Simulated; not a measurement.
# C2H9GaO: single points with varied inputs

Aim: run C2H9GaO under a spread of inputs, and see what each costs and gives.

Method: the settings change from run to run; program: unnamed code, Gaussian basis.

## Step 1: The molecule

An earlier PBE0-D4 in a triple-zeta def2 set relaxation fixed the geometry.

SMILES `[CH3][GaH-]([CH3])[OH2+]`, 13 atoms, charge 0, spin multiplicity 1.

Atoms are counted from 1 here; the program's logs count them from 0.

Bond lengths: C1–Ga2 1.976 Å, C1–H5 1.094 Å, C1–H6 1.092 Å, C1–H7 1.093 Å, Ga2–C3 1.988 Å, Ga2–O4 2.234 Å, Ga2–H8 1.591 Å, C3–H9 1.094 Å, C3–H10 1.094 Å, C3–H11 1.094 Å, O4–H12 0.963 Å, O4–H13 0.963 Å. Angles: Ga2–C1–H5 110.3°, Ga2–C1–H6 111.6°, Ga2–C1–H7 111.4°, H5–C1–H6 107.4°, H5–C1–H7 107.5°, H6–C1–H7 108.4°, C1–Ga2–C3 119.8°, C1–Ga2–O4 100.2°, C1–Ga2–H8 119.2°, C3–Ga2–O4 95.0°, C3–Ga2–H8 117.9°, O4–Ga2–H8 92.4°, Ga2–C3–H9 110.0°, Ga2–C3–H10 112.7°, Ga2–C3–H11 111.7°, H9–C3–H10 106.8°, H9–C3–H11 106.7°, H10–C3–H11 108.7° and more.

## Step 2: LC-wPBE/6-31G*

Options: the search for lower states set to full.

File in.yaml:

```yaml
crystal:
  periodic: [false, false, false]
  atoms:
    - {symbol: C, position_ang: [-1.181866, 1.373741, -0.741438]}
    - {symbol: Ga, position_ang: [-0.488179, -0.377966, -0.144478]}
    - {symbol: C, position_ang: [1.311674, -0.980540, -0.735257]}
    - {symbol: O, position_ang: [0.151373, 0.138696, 1.933072]}
    - {symbol: H, position_ang: [-1.601367, 1.291652, -1.748595]}
    - {symbol: H, position_ang: [-1.975908, 1.736714, -0.085265]}
    - {symbol: H, position_ang: [-0.390278, 2.126089, -0.774846]}
    - {symbol: H, position_ang: [-1.511201, -1.481741, 0.373129]}
    - {symbol: H, position_ang: [1.270242, -1.316118, -1.775832]}
    - {symbol: H, position_ang: [1.688907, -1.821869, -0.147174]}
    - {symbol: H, position_ang: [2.044169, -0.168743, -0.694926]}
    - {symbol: H, position_ang: [-0.365962, -0.419244, 2.522847]}
    - {symbol: H, position_ang: [1.068797, -0.135572, 2.033463]}
basis:
  gaussian: {orbitals: "6-31G*"}
hamiltonian: {xc: {name: LC-wPBE}}
scf: {lower_state_search: full}
```

Started as:

```
> dft run in.yaml --threads 4 --pin off --events-out ev --progress --plain --max-ram 10444MiB
```

What it wrote:

```text
Functional definition: LC-wPBE
  name "LC-wPBE"
  cite "Vydrov & Scuseria, J. Chem. Phys. 125, 234109 (2006) doi:10.1063/1.2409292"
  cite "Heyd & Scuseria, J. Chem. Phys. 120, 7274 (2004) doi:10.1063/1.1668634"
  cite "Ernzerhof & Perdew, J. Chem. Phys. 109, 3313 (1998) doi:10.1063/1.476928"
  cite "Perdew, Burke & Ernzerhof, Phys. Rev. Lett. 77, 3865 (1996) doi:10.1103/PhysRevLett.77.3865"
  parent pbe
  parameter omega = 0.4/bohr
  exchange = pbe_x_sr(omega) + exact_x_lr(omega)
  correlation = pbe_c
1273 factors; their error is unknown
400 factors; integrals over basis functions are off by at most 1.2e-5 eV
mean field evaluation 1: about -56624.0420 eV, gradient 5.4e1 eV
mean field evaluation 2: about -56626.0873 eV, gradient 4.6e1 eV
mean field evaluation 4: about -56629.5156 eV, gradient 1.8e0 eV
mean field evaluation 8: about -56629.5251 eV, gradient 2.8e-2 eV
mean field evaluation 16: about -56623.9947 eV, gradient 5.4e1 eV
mean field -56629.47742102 eV, -2081.0949103842 hartree, gradient 6.5e-5 eV, S^2 0.000000; 0 other end points of the search recorded, 0 dependent functions left out
reference -56629.47742103 eV, -2081.0949103844 hartree; 30, 30 occupied and 68, 68 virtual orbitals, 1273 factors
Total energy: -56629.47742103 eV, -2081.0949103844 hartree
```

It took 0.5 s on 4 threads of AMD EPYC 9R45, shared host.

## Step 3: rPW86-PBE/aug-cc-pVDZ

Set apart from the defaults: rVV10 dispersion, high accuracy.

in.yaml: that of step 2 with these lines changed.

```diff
@@ -17,4 +17,5 @@
 basis:
-  gaussian: {orbitals: "6-31G*"}
-hamiltonian: {xc: {name: LC-wPBE}}
-scf: {lower_state_search: full}
+  gaussian: {orbitals: aug-cc-pVDZ}
+hamiltonian: {xc: {name: rPW86-PBE}, dispersion: rvv10}
+accuracy: high
+output: {forces: true}
```

The command is unchanged.

What it wrote (excerpt; [...] marks lines left out):

```text
Functional definition: rPW86-PBE+rVV10
  name "rPW86-PBE+rVV10"
  cite "Murray, Lee & Langreth, J. Chem. Theory Comput. 5, 2754 (2009) doi:10.1021/ct900365q"
  cite "Perdew, Burke & Ernzerhof, Phys. Rev. Lett. 77, 3865 (1996) doi:10.1103/PhysRevLett.77.3865"
  cite "Vydrov & Van Voorhis, J. Chem. Phys. 133, 244103 (2010) doi:10.1063/1.3521275"
  cite "Sabatini, Gorni & de Gironcoli, Phys. Rev. B 87, 041108(R) (2013) doi:10.1103/PhysRevB.87.041108"
  parent "pbe"
[...]
3723 factors; integrals over basis functions are off by at most 4.5e-9 eV
[...]
mean field -56670.49502776 eV, -2082.6022796290 hartree, gradient 3.4e-8 eV, S^2 0.000000; 0 other end points of the search recorded, 0 dependent functions left out
[...]
reference -56670.49505956 eV, -2082.6022807975 hartree; 30, 30 occupied and 156, 156 virtual orbitals, 3723 factors
Total energy: -56670.49505956 eV, -2082.6022807975 hartree
[...]
Atom 3 at     0.151373     0.138696     1.933072 Å, force    -0.225254     0.652937    -0.285018 eV/Å
Atom 4 at    -1.601367     1.291652    -1.748595 Å, force    -0.151273    -0.037886    -0.373655 eV/Å
Atom 5 at    -1.975908     1.736714    -0.085265 Å, force    -0.298652     0.137979     0.242405 eV/Å
Atom 6 at    -0.390278     2.126089    -0.774846 Å, force     0.299813     0.283433    -0.015233 eV/Å
Atom 7 at    -1.511201    -1.481741     0.373129 Å, force    -0.098338    -0.103784     0.061815 eV/Å
Atom 8 at     1.270242    -1.316118    -1.775832 Å, force    -0.013334    -0.120203    -0.387529 eV/Å
Atom 9 at     1.688907    -1.821869    -0.147174 Å, force     0.141035    -0.309679     0.218320 eV/Å
Atom 10 at     2.044169    -0.168743    -0.694926 Å, force     0.272026     0.303973     0.012757 eV/Å
Atom 11 at    -0.365962    -0.419244     2.522847 Å, force    -0.284948    -0.378493     0.398244 eV/Å
Atom 12 at     1.068797    -0.135572     2.033463 Å, force     0.572903    -0.211655     0.103800 eV/Å
Dipole moment:     0.295291    -0.064080     0.573058 e Å
```

Wall time 17 s (4 threads of AMD EPYC 9R45, shared host); peak memory 1.2 GiB.

Largest force 0.747 eV/Å, dipole 3.11 D.

## Step 4: PBE-QIDH/ANO-RCC-VTZP

in.yaml: that of step 3 with these lines changed.

```diff
@@ -17,5 +17,4 @@
 basis:
-  gaussian: {orbitals: aug-cc-pVDZ}
-hamiltonian: {xc: {name: rPW86-PBE}, dispersion: rvv10}
-accuracy: high
+  gaussian: {orbitals: ANO-RCC-VTZP}
+hamiltonian: {xc: {name: PBE-QIDH}}
 output: {forces: true}
```

Launched as before.

What it wrote (excerpt; [...] marks lines left out):

```text
Functional definition: PBE-QIDH
  name "PBE-QIDH"
  cite "Brémond, Sancho-García, Pérez-Jiménez & Adamo, J. Chem. Phys. 141, 031101 (2014) doi:10.1063/1.4890314"
  cite "Perdew, Burke & Ernzerhof, Phys. Rev. Lett. 77, 3865 (1996) doi:10.1103/PhysRevLett.77.3865"
[...]
1508 factors; integrals over basis functions are off by at most 9.8e-4 eV
[...]
mean field -57136.84179854 eV, -2099.7402073541 hartree, gradient 2.8e-6 eV, S^2 0.000000; 0 other end points of the search recorded, 0 dependent functions left out
12 core orbitals not correlated: weight in the atoms' cores, before any rotation towards them, 1.000 or more for the frozen orbitals, at most 0.000 for the correlated occupied ones
reference -57136.84182078 eV, -2099.7402081711 hartree; 18, 18 occupied and 229, 229 virtual orbitals, 1508 factors
second order -34.07694330 eV of doubles, -0.00000000 eV of singles
[...]
Atom 3 at     0.151373     0.138696     1.933072 Å, force     0.103547    -0.275049     0.129105 eV/Å
Atom 4 at    -1.601367     1.291652    -1.748595 Å, force     0.073037    -0.001550     0.165582 eV/Å
Atom 5 at    -1.975908     1.736714    -0.085265 Å, force     0.133997    -0.067631    -0.100744 eV/Å
Atom 6 at    -0.390278     2.126089    -0.774846 Å, force    -0.127521    -0.131099     0.010371 eV/Å
Atom 7 at    -1.511201    -1.481741     0.373129 Å, force     0.258692     0.283179    -0.125877 eV/Å
Atom 8 at     1.270242    -1.316118    -1.775832 Å, force    -0.007918     0.058902     0.171301 eV/Å
Atom 9 at     1.688907    -1.821869    -0.147174 Å, force    -0.072843     0.142924    -0.083555 eV/Å
Atom 10 at     2.044169    -0.168743    -0.694926 Å, force    -0.128452    -0.129528     0.002632 eV/Å
Atom 11 at    -0.365962    -0.419244     2.522847 Å, force     0.228025     0.184814    -0.186067 eV/Å
Atom 12 at     1.068797    -0.135572     2.033463 Å, force    -0.340025     0.074920     0.007739 eV/Å
Dipole moment:     0.291731    -0.089573     0.579159 e Å
```

It took 13 s on 4 threads of AMD EPYC 9R45, shared host; peak memory 1.1 GiB.

Largest force 0.404 eV/Å, dipole 3.14 D.

## Step 5: B97/6-31G

This run has unrestricted orbitals, high accuracy.

in.yaml: that of step 4 with these lines changed.

```diff
@@ -17,4 +17,5 @@
 basis:
-  gaussian: {orbitals: ANO-RCC-VTZP}
-hamiltonian: {xc: {name: PBE-QIDH}}
-output: {forces: true}
+  gaussian: {orbitals: 6-31G}
+magnetization: {spin_polarized: true, initial_magnetization: 0}
+hamiltonian: {xc: {name: B97}}
+accuracy: high
```

The command is unchanged.

What it wrote (excerpt; [...] marks lines left out):

```text
Functional definition: B97
  name "B97"
  cite "Becke, J. Chem. Phys. 107, 8554 (1997) doi:10.1063/1.475007"
[...]
      + integral(e_c_pw_opposite_spin*poly(b97_u_opposite, cos0, cos1, cos2))
1766 factors; integrals over basis functions are off by at most 5.4e-9 eV
[...]
mean field -56631.97248923 eV, -2081.1866024495 hartree, gradient 4.1e-8 eV, S^2 0.000000; 0 other end points of the search recorded, 0 dependent functions left out
reference -56631.97249242 eV, -2081.1866025666 hartree; 30, 30 occupied and 44, 44 virtual orbitals, 1766 factors
Total energy: -56631.97249242 eV, -2081.1866025666 hartree
```

It took 6 s on 4 threads of AMD EPYC 9R45, shared host; peak memory 0.98 GiB.

⟨S²⟩ 0.000.

## Step 6: PBE0/cc-pVTZ-DK

This run has unrestricted orbitals, D3(BJ) dispersion, the search for lower states set to off.

in.yaml: that of step 5 with these lines changed.

```diff
@@ -17,5 +17,6 @@
 basis:
-  gaussian: {orbitals: 6-31G}
+  gaussian: {orbitals: cc-pVTZ-DK}
 magnetization: {spin_polarized: true, initial_magnetization: 0}
-hamiltonian: {xc: {name: B97}}
-accuracy: high
+hamiltonian: {xc: {name: PBE0}, dispersion: d3bj}
+scf: {lower_state_search: off}
+output: {forces: true}
```

Launched as before.

What it wrote:

```text
Functional definition: PBE0
  name "PBE0"
  cite "Adamo & Barone, J. Chem. Phys. 110, 6158 (1999) doi:10.1063/1.478522"
  cite "Perdew, Burke & Ernzerhof, Phys. Rev. Lett. 77, 3865 (1996) doi:10.1103/PhysRevLett.77.3865"
  parent pbe
  parameter a = 0.25
  parameter kappa = 0.804
  parameter beta = 0.06672455060314922
  exchange = (1 - a)*pbe_x(kappa = kappa, mu = beta*pi^2/3) + a*exact_x
  correlation = pbe_c(beta = beta)
these checks for a lower state are left out or cut short: stability, starts, cluster_reference, orbital_swaps, neighbouring_geometries, increment
1469 factors; their error is unknown
mean field evaluation 1: about -57142.1193 eV, gradient 5.9e1 eV
mean field evaluation 2: about -57133.9754 eV, gradient 7.1e1 eV
mean field evaluation 4: about -57155.7168 eV, gradient 3.5e0 eV
mean field evaluation 8: about -57155.9753 eV, gradient 1.0e-1 eV
mean field evaluation 16: about -57155.9753 eV, gradient 1.4e-4 eV
mean field -57155.97533460 eV, -2100.4433518351 hartree, gradient 3.9e-6 eV, S^2 0.000000; 0 other end points of the search recorded, 0 dependent functions left out
the calculation of the forces begins
reference -57155.97537060 eV, -2100.4433531581 hartree; 30, 30 occupied and 229, 229 virtual orbitals, 1469 factors
Total energy: -57156.16603020 eV, -2100.4503597689 hartree
Relativity: scalar
Atom 0 at    -1.181866     1.373741    -0.741438 Å, force     0.026198    -0.062896     0.035434 eV/Å
Atom 1 at    -0.488179    -0.377966    -0.144478 Å, force    -0.038000    -0.042350    -0.075371 eV/Å
Atom 2 at     1.311674    -0.980540    -0.735257 Å, force    -0.057658     0.017983     0.022661 eV/Å
Atom 3 at     0.151373     0.138696     1.933072 Å, force     0.025339    -0.005843     0.069028 eV/Å
Atom 4 at    -1.601367     1.291652    -1.748595 Å, force     0.013670    -0.012663     0.025242 eV/Å
Atom 5 at    -1.975908     1.736714    -0.085265 Å, force     0.020106    -0.015135    -0.011557 eV/Å
Atom 6 at    -0.390278     2.126089    -0.774846 Å, force    -0.012229    -0.025105     0.003288 eV/Å
Atom 7 at    -1.511201    -1.481741     0.373129 Å, force     0.098022     0.105230    -0.045012 eV/Å
Atom 8 at     1.270242    -1.316118    -1.775832 Å, force    -0.013443     0.011153     0.023528 eV/Å
Atom 9 at     1.688907    -1.821869    -0.147174 Å, force    -0.017418     0.024415    -0.006293 eV/Å
Atom 10 at     2.044169    -0.168743    -0.694926 Å, force    -0.025477    -0.014947     0.005339 eV/Å
Atom 11 at    -0.365962    -0.419244     2.522847 Å, force     0.075625     0.026808    -0.052431 eV/Å
Atom 12 at     1.068797    -0.135572     2.033463 Å, force    -0.094735    -0.006650     0.006144 eV/Å
Dipole moment:     0.304987    -0.070728     0.590273 e Å
Checks for a lower state left out: stability, starts, cluster_reference, orbital_swaps, neighbouring_geometries, increment
```

Wall time 2.1 s (4 threads of AMD EPYC 9R45, shared host); peak memory 0.88 GiB.

Largest force 0.151 eV/Å, dipole 3.21 D, ⟨S²⟩ 0.000.

(Continued in part 2 of 2.)
